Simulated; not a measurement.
# Ge2P (doublet): PBE, r2SCAN, PBE0, B3LYP, wB97M-V, B2PLYP, RPA-PBE over vertical spin and charge gaps, cc-pVTZ, part 2 of 3

Gaussian basis; cc-pVTZ, all electrons in the functionals, frozen cores in the correlation of double hybrids and RPA.

## 12. PBE0, charge 1, singlet

in.yaml

```yaml
crystal:
  periodic: [false, false, false]
  atoms:
    - {symbol: Ge, position_ang: [0.000000, 0.315664, 1.314888]}
    - {symbol: Ge, position_ang: [0.000000, 0.315664, -1.314888]}
    - {symbol: P, position_ang: [0.000000, -1.480598, 0.000000]}
basis:
  gaussian: {orbitals: cc-pVTZ}
total_charge: 1
magnetization: {spin_polarized: true, initial_magnetization: 0}
hamiltonian: {xc: {name: PBE0}}
output: {orbitals: {seedname: orbitals}}
```

Launch:

```sh
$ dft run in.yaml --threads 1 --pin off --events-out ev --progress --plain --max-ram 4096MiB --backend cpu
```

Standard output (excerpt; [...] marks lines left out):

```text
Functional definition: PBE0
  name "PBE0"
  cite "Adamo & Barone, J. Chem. Phys. 110, 6158 (1999) doi:10.1063/1.478522"
  cite "Perdew, Burke & Ernzerhof, Phys. Rev. Lett. 77, 3865 (1996) doi:10.1103/PhysRevLett.77.3865"
  parent pbe
[...]
781 factors; integrals over basis functions are off by at most 6.3e-4 eV
[...]
mean field -122301.60393359 eV, -4494.5010455550 hartree, gradient 7.0e-6 eV, S^2 0.000000; 3 other end points of the search recorded, 0 dependent functions left out
reference -122301.60395735 eV, -4494.5010464281 hartree; 39, 39 occupied and 81, 81 virtual orbitals, 781 factors
Total energy: -122301.60395735 eV, -4494.5010464281 hartree
```

It took 16 s on 1 thread of AMD EPYC 7R13, shared host; peak memory 0.41 GiB.

From the report: ⟨S²⟩ of the determinant 0.000 (pure singlet: 0.00).

From charge 0, doublet: +187.4 kcal/mol.

The fields below are evaluated on a grid from the run's orbitals.

Frontier orbitals at PBE0/cc-pVTZ (alpha spin), with the share of their density that lies nearest to each atom:

| orbital | energy (eV) | lies on |
| --- | --- | --- |
| HOMO | -12.59 | P3 45 %; Ge1, Ge2 about 28 % each |
| LUMO | -10.06 | Ge1, Ge2 about 41 % each; P3 18 % |

ELF in a plane through or near 3 of the atoms.

Ten even steps from ' ' (0.00) to '@' (0.97):
```
                                                        
                                                        
            ....::..                ..::....            
        --++##%%%%##==..        ..==##%%%%##++--        
    ..++%%@@@@@@@@@@##==        ==##@@@@@@@@@@@@++..    
  ..++@@@@@@@@@@%%%%##++::    ..++##%%%%@@@@@@@@@@++..  
  ::##@@@@@@@@##==----==::....::==----==##@@@@@@@@%%::  
  --%%@@@@@@++::++**--..::--::::::==**++::++%%@@@@%%==  
  --##%%@@##::--++==**..::====::::**==##--::##@@@@##--  
  ..==**##**::::==++--::==****++::--++==..::++##**==..  
    ::--====--....::::++********++::::....--====--::    
        ....::::==**####==::::==####**==::::....        
            ..--**%%%%==::%%%%==--%%%%**--..            
            ::==##%%@@++::****::==@@%%##++::            
            ::++##%%@@%%==::::--%%@@%%##++::            
            ..--**##%%@@@@@@@@@@@@%%##**--..            
              ..--++**##%%%%%%%%##**++--..              
                  ..::--========--::..                  
                      ............                      
                                                        
```
The map spans 7.8 Å across and 7.6 Å up, centred on the molecule. Atoms in the plane (x, y in Å): Ge1 (1.3, 0.6), Ge2 (-1.3, 0.6), P3 (0.0, -1.2).

On the surface of density 0.002 e/bohr³ the electrostatic potential runs from 4.62 V near P3 to 7.31 V near Ge1.

## 13. PBE0, charge 1, triplet

Edit in.yaml of step 12 so:

```diff
@@ -9,3 +9,3 @@
 total_charge: 1
-magnetization: {spin_polarized: true, initial_magnetization: 0}
+magnetization: {spin_polarized: true, initial_magnetization: 2}
 hamiltonian: {xc: {name: PBE0}}
```

Launch:

```sh
$ dft run in.yaml --threads 2 --pin off --events-out ev --progress --plain --max-ram 24576MiB --backend cuda --devices 0, --max-vram 18GiB
```

Standard output (excerpt; [...] marks lines left out):

```text
Functional definition: PBE0
  name "PBE0"
  cite "Adamo & Barone, J. Chem. Phys. 110, 6158 (1999) doi:10.1063/1.478522"
  cite "Perdew, Burke & Ernzerhof, Phys. Rev. Lett. 77, 3865 (1996) doi:10.1103/PhysRevLett.77.3865"
  parent pbe
[...]
781 factors; integrals over basis functions are off by at most 6.3e-4 eV
[...]
mean field -122301.06370827 eV, -4494.4811926405 hartree, gradient 5.5e-6 eV, S^2 2.006143; 2 other end points of the search recorded, 0 dependent functions left out
reference -122301.06373279 eV, -4494.4811935415 hartree; 40, 38 occupied and 80, 82 virtual orbitals, 781 factors
Total energy: -122301.06373279 eV, -4494.4811935415 hartree
```

It took 8.5 s on 1 × H100 (card shared with other runs) with 2 threads of AMD EPYC 7R13, shared host; peak host memory 0.75 GiB.

From the report: ⟨S²⟩ of the determinant 2.006 (pure triplet: 2.00).

From charge 0, doublet: +199.9 kcal/mol.

## 14. B3LYP, charge 0, doublet

Edit in.yaml of step 13 so:

```diff
@@ -8,5 +8,3 @@
   gaussian: {orbitals: cc-pVTZ}
-total_charge: 1
-magnetization: {spin_polarized: true, initial_magnetization: 2}
-hamiltonian: {xc: {name: PBE0}}
-output: {orbitals: {seedname: orbitals}}
+magnetization: {spin_polarized: true, initial_magnetization: 1}
+hamiltonian: {xc: {name: B3LYP}}
```

Launched as before.

Standard output (excerpt; [...] marks lines left out):

```text
Functional definition: B3LYP
  name "B3LYP"
  cite "Stephens, Devlin, Chabalowski & Frisch, J. Phys. Chem. 98, 11623 (1994) doi:10.1021/j100096a001"
  cite "Becke, Phys. Rev. A 38, 3098 (1988) doi:10.1103/PhysRevA.38.3098"
  cite "Lee, Yang & Parr, Phys. Rev. B 37, 785 (1988) doi:10.1103/PhysRevB.37.785"
  cite "Vosko, Wilk & Nusair, Can. J. Phys. 58, 1200 (1980) doi:10.1139/p80-159"
[...]
781 factors; integrals over basis functions are off by at most 6.3e-4 eV
[...]
mean field -122330.38556389 eV, -4495.5587509594 hartree, gradient 5.5e-5 eV, S^2 0.754681; 0 other end points of the search recorded, 0 dependent functions left out
reference -122330.38575807 eV, -4495.5587580954 hartree; 40, 39 occupied and 80, 81 virtual orbitals, 781 factors
Total energy: -122330.38575807 eV, -4495.5587580954 hartree
```

It took 13 s on 1 × H100 (card shared with other runs) with 2 threads of AMD EPYC 7R13, shared host; peak host memory 0.76 GiB.

From the report: ⟨S²⟩ of the determinant 0.755 (pure doublet: 0.75).

## 15. B3LYP, charge 0, quartet

Edit in.yaml of step 14 so:

```diff
@@ -8,3 +8,3 @@
   gaussian: {orbitals: cc-pVTZ}
-magnetization: {spin_polarized: true, initial_magnetization: 1}
+magnetization: {spin_polarized: true, initial_magnetization: 3}
 hamiltonian: {xc: {name: B3LYP}}
```

Same command.

Standard output (excerpt; [...] marks lines left out):

```text
Functional definition: B3LYP
  name "B3LYP"
  cite "Stephens, Devlin, Chabalowski & Frisch, J. Phys. Chem. 98, 11623 (1994) doi:10.1021/j100096a001"
  cite "Becke, Phys. Rev. A 38, 3098 (1988) doi:10.1103/PhysRevA.38.3098"
  cite "Lee, Yang & Parr, Phys. Rev. B 37, 785 (1988) doi:10.1103/PhysRevB.37.785"
  cite "Vosko, Wilk & Nusair, Can. J. Phys. 58, 1200 (1980) doi:10.1139/p80-159"
[...]
781 factors; integrals over basis functions are off by at most 6.3e-4 eV
[...]
mean field -122327.94282298 eV, -4495.4689818867 hartree, gradient 3.2e-6 eV, S^2 3.757769; 20 other end points of the search recorded, 0 dependent functions left out
reference -122327.94301571 eV, -4495.4689889695 hartree; 41, 38 occupied and 79, 82 virtual orbitals, 781 factors
Total energy: -122327.94301571 eV, -4495.4689889695 hartree
```

It took 29 s on 1 × H100 (card shared with other runs) with 2 threads of AMD EPYC 7R13, shared host; peak host memory 0.76 GiB.

From the report: ⟨S²⟩ of the determinant 3.758 (pure quartet: 3.75).

From charge 0, doublet: +56.3 kcal/mol.

## 16. B3LYP, charge 1, singlet

Edit in.yaml of step 15 so:

```diff
@@ -8,3 +8,4 @@
   gaussian: {orbitals: cc-pVTZ}
-magnetization: {spin_polarized: true, initial_magnetization: 3}
+total_charge: 1
+magnetization: {spin_polarized: true, initial_magnetization: 0}
 hamiltonian: {xc: {name: B3LYP}}
```

Launch:

```sh
$ dft run in.yaml --threads 1 --pin off --events-out ev --progress --plain --max-ram 4096MiB --backend cpu
```

Standard output (excerpt; [...] marks lines left out):

```text
Functional definition: B3LYP
  name "B3LYP"
  cite "Stephens, Devlin, Chabalowski & Frisch, J. Phys. Chem. 98, 11623 (1994) doi:10.1021/j100096a001"
  cite "Becke, Phys. Rev. A 38, 3098 (1988) doi:10.1103/PhysRevA.38.3098"
  cite "Lee, Yang & Parr, Phys. Rev. B 37, 785 (1988) doi:10.1103/PhysRevB.37.785"
  cite "Vosko, Wilk & Nusair, Can. J. Phys. 58, 1200 (1980) doi:10.1139/p80-159"
[...]
781 factors; integrals over basis functions are off by at most 6.3e-4 eV
[...]
mean field -122322.36081701 eV, -4495.2638469510 hartree, gradient 2.1e-6 eV, S^2 0.000000; 3 other end points of the search recorded, 0 dependent functions left out
reference -122322.36101951 eV, -4495.2638543928 hartree; 39, 39 occupied and 81, 81 virtual orbitals, 781 factors
Total energy: -122322.36101951 eV, -4495.2638543928 hartree
```

Run time: 15 s. Hardware: 1 thread of AMD EPYC 7R13, shared host; peak memory 0.39 GiB.

From the report: ⟨S²⟩ of the determinant 0.000 (pure singlet: 0.00).

From charge 0, doublet: +185.1 kcal/mol.

## 17. B3LYP, charge 1, triplet

Edit in.yaml of step 16 so:

```diff
@@ -9,3 +9,3 @@
 total_charge: 1
-magnetization: {spin_polarized: true, initial_magnetization: 0}
+magnetization: {spin_polarized: true, initial_magnetization: 2}
 hamiltonian: {xc: {name: B3LYP}}
```

Launch:

```sh
$ dft run in.yaml --threads 2 --pin off --events-out ev --progress --plain --max-ram 24576MiB --backend cuda --devices 0, --max-vram 18GiB
```

Standard output (excerpt; [...] marks lines left out):

```text
Functional definition: B3LYP
  name "B3LYP"
  cite "Stephens, Devlin, Chabalowski & Frisch, J. Phys. Chem. 98, 11623 (1994) doi:10.1021/j100096a001"
  cite "Becke, Phys. Rev. A 38, 3098 (1988) doi:10.1103/PhysRevA.38.3098"
  cite "Lee, Yang & Parr, Phys. Rev. B 37, 785 (1988) doi:10.1103/PhysRevB.37.785"
  cite "Vosko, Wilk & Nusair, Can. J. Phys. 58, 1200 (1980) doi:10.1139/p80-159"
[...]
781 factors; integrals over basis functions are off by at most 6.3e-4 eV
[...]
mean field -122321.73223968 eV, -4495.2407471604 hartree, gradient 3.5e-6 eV, S^2 2.004176; 5 other end points of the search recorded, 0 dependent functions left out
reference -122321.73244336 eV, -4495.2407546452 hartree; 40, 38 occupied and 80, 82 virtual orbitals, 781 factors
Total energy: -122321.73244336 eV, -4495.2407546452 hartree
```

Run time: 9 s. Hardware: 1 × H100 (card shared with other runs) with 2 threads of AMD EPYC 7R13, shared host; peak host memory 0.76 GiB.

From the report: ⟨S²⟩ of the determinant 2.004 (pure triplet: 2.00).

From charge 0, doublet: +199.6 kcal/mol.

## 18. wB97M-V, charge 0, doublet

Edit in.yaml of step 17 so:

```diff
@@ -8,4 +8,4 @@
   gaussian: {orbitals: cc-pVTZ}
-total_charge: 1
-magnetization: {spin_polarized: true, initial_magnetization: 2}
-hamiltonian: {xc: {name: B3LYP}}
+magnetization: {spin_polarized: true, initial_magnetization: 1}
+hamiltonian: {xc: {name: wB97M-V}}
+output: {orbitals: {seedname: orbitals}}
```

Same command.

Standard output (excerpt; [...] marks lines left out):

```text
Functional definition: wB97M-V
  name "wB97M-V"
  cite "Mardirossian & Head-Gordon, J. Chem. Phys. 144, 214110 (2016) doi:10.1063/1.4952647"
  cite "Becke, J. Chem. Phys. 107, 8554 (1997) doi:10.1063/1.475007"
  cite "Vydrov & Van Voorhis, J. Chem. Phys. 133, 244103 (2010) doi:10.1063/1.3521275"
  # Of w^i u^j: cxij and so on, Table III.
[...]
  gx(w, u) = 1 - cx + cx01*u + cx10*w
[...]
781 factors; integrals over basis functions are off by at most 6.3e-4 eV
186 factors; integrals over basis functions are off by at most 2.3e-5 eV
[...]
mean field -122320.76786034 eV, -4495.2053068731 hartree, gradient 7.3e-5 eV, S^2 0.756774; 1 other end points of the search recorded, 0 dependent functions left out
reference -122320.76789441 eV, -4495.2053081251 hartree; 40, 39 occupied and 80, 81 virtual orbitals, 781 factors
Total energy: -122320.76789441 eV, -4495.2053081251 hartree
```

It took 14 s on 1 × H100 (card shared with other runs) with 2 threads of AMD EPYC 7R13, shared host; peak host memory 0.86 GiB.

From the report: ⟨S²⟩ of the determinant 0.757 (pure doublet: 0.75).

## 19. wB97M-V, charge 0, quartet

Edit in.yaml of step 18 so:

```diff
@@ -8,3 +8,3 @@
   gaussian: {orbitals: cc-pVTZ}
-magnetization: {spin_polarized: true, initial_magnetization: 1}
+magnetization: {spin_polarized: true, initial_magnetization: 3}
 hamiltonian: {xc: {name: wB97M-V}}
```

Same command.

Standard output (excerpt; [...] marks lines left out):

```text
Functional definition: wB97M-V
  name "wB97M-V"
  cite "Mardirossian & Head-Gordon, J. Chem. Phys. 144, 214110 (2016) doi:10.1063/1.4952647"
  cite "Becke, J. Chem. Phys. 107, 8554 (1997) doi:10.1063/1.475007"
  cite "Vydrov & Van Voorhis, J. Chem. Phys. 133, 244103 (2010) doi:10.1063/1.3521275"
  # Of w^i u^j: cxij and so on, Table III.
[...]
  gx(w, u) = 1 - cx + cx01*u + cx10*w
[...]
781 factors; integrals over basis functions are off by at most 6.3e-4 eV
186 factors; integrals over basis functions are off by at most 2.3e-5 eV
[...]
mean field -122318.32451504 eV, -4495.1155155897 hartree, gradient 2.0e-5 eV, S^2 3.764697; 7 other end points of the search recorded, 0 dependent functions left out
reference -122318.32454841 eV, -4495.1155168157 hartree; 41, 38 occupied and 79, 82 virtual orbitals, 781 factors
Total energy: -122318.32454841 eV, -4495.1155168157 hartree
```

Wall time 20 s (1 × H100 (card shared with other runs) with 2 threads of AMD EPYC 7R13, shared host); peak host memory 0.86 GiB.

From the report: ⟨S²⟩ of the determinant 3.765 (pure quartet: 3.75).

From charge 0, doublet: +56.3 kcal/mol.

## 20. wB97M-V, charge 1, singlet

Edit in.yaml of step 19 so:

```diff
@@ -8,3 +8,4 @@
   gaussian: {orbitals: cc-pVTZ}
-magnetization: {spin_polarized: true, initial_magnetization: 3}
+total_charge: 1
+magnetization: {spin_polarized: true, initial_magnetization: 0}
 hamiltonian: {xc: {name: wB97M-V}}
```

Launch:

```sh
$ dft run in.yaml --threads 1 --pin off --events-out ev --progress --plain --max-ram 4096MiB --backend cpu
```

Standard output (excerpt; [...] marks lines left out):

```text
Functional definition: wB97M-V
  name "wB97M-V"
  cite "Mardirossian & Head-Gordon, J. Chem. Phys. 144, 214110 (2016) doi:10.1063/1.4952647"
  cite "Becke, J. Chem. Phys. 107, 8554 (1997) doi:10.1063/1.475007"
  cite "Vydrov & Van Voorhis, J. Chem. Phys. 133, 244103 (2010) doi:10.1063/1.3521275"
  # Of w^i u^j: cxij and so on, Table III.
[...]
  gx(w, u) = 1 - cx + cx01*u + cx10*w
[...]
781 factors; integrals over basis functions are off by at most 6.3e-4 eV
186 factors; integrals over basis functions are off by at most 2.3e-5 eV
[...]
mean field -122312.84320785 eV, -4494.9140812657 hartree, gradient 5.2e-6 eV, S^2 0.000000; 3 other end points of the search recorded, 0 dependent functions left out
reference -122312.84324506 eV, -4494.9140826331 hartree; 39, 39 occupied and 81, 81 virtual orbitals, 781 factors
Total energy: -122312.84324506 eV, -4494.9140826331 hartree
```

Wall time 48 s (1 thread of AMD EPYC 7R13, shared host); peak memory 0.55 GiB.

From the report: ⟨S²⟩ of the determinant 0.000 (pure singlet: 0.00).

From charge 0, doublet: +182.7 kcal/mol.

## 21. wB97M-V, charge 1, triplet

Edit in.yaml of step 20 so:

```diff
@@ -9,3 +9,3 @@
 total_charge: 1
-magnetization: {spin_polarized: true, initial_magnetization: 0}
+magnetization: {spin_polarized: true, initial_magnetization: 2}
 hamiltonian: {xc: {name: wB97M-V}}
```

Launch:

```sh
$ dft run in.yaml --threads 2 --pin off --events-out ev --progress --plain --max-ram 24576MiB --backend cuda --devices 0, --max-vram 18GiB
```

Standard output (excerpt; [...] marks lines left out):

```text
Functional definition: wB97M-V
  name "wB97M-V"
  cite "Mardirossian & Head-Gordon, J. Chem. Phys. 144, 214110 (2016) doi:10.1063/1.4952647"
  cite "Becke, J. Chem. Phys. 107, 8554 (1997) doi:10.1063/1.475007"
  cite "Vydrov & Van Voorhis, J. Chem. Phys. 133, 244103 (2010) doi:10.1063/1.3521275"
  # Of w^i u^j: cxij and so on, Table III.
[...]
  gx(w, u) = 1 - cx + cx01*u + cx10*w
[...]
781 factors; integrals over basis functions are off by at most 6.3e-4 eV
186 factors; integrals over basis functions are off by at most 2.3e-5 eV
[...]
mean field -122312.07456312 eV, -4494.8858340927 hartree, gradient 1.7e-6 eV, S^2 2.006033; 2 other end points of the search recorded, 0 dependent functions left out
reference -122312.07460009 eV, -4494.8858354515 hartree; 40, 38 occupied and 80, 82 virtual orbitals, 781 factors
Total energy: -122312.07460009 eV, -4494.8858354515 hartree
```

Wall time 9 s (1 × H100 (card shared with other runs) with 2 threads of AMD EPYC 7R13, shared host); peak host memory 0.85 GiB.

From the report: ⟨S²⟩ of the determinant 2.006 (pure triplet: 2.00).

From charge 0, doublet: +200.5 kcal/mol.

[end of part 2 of 3]
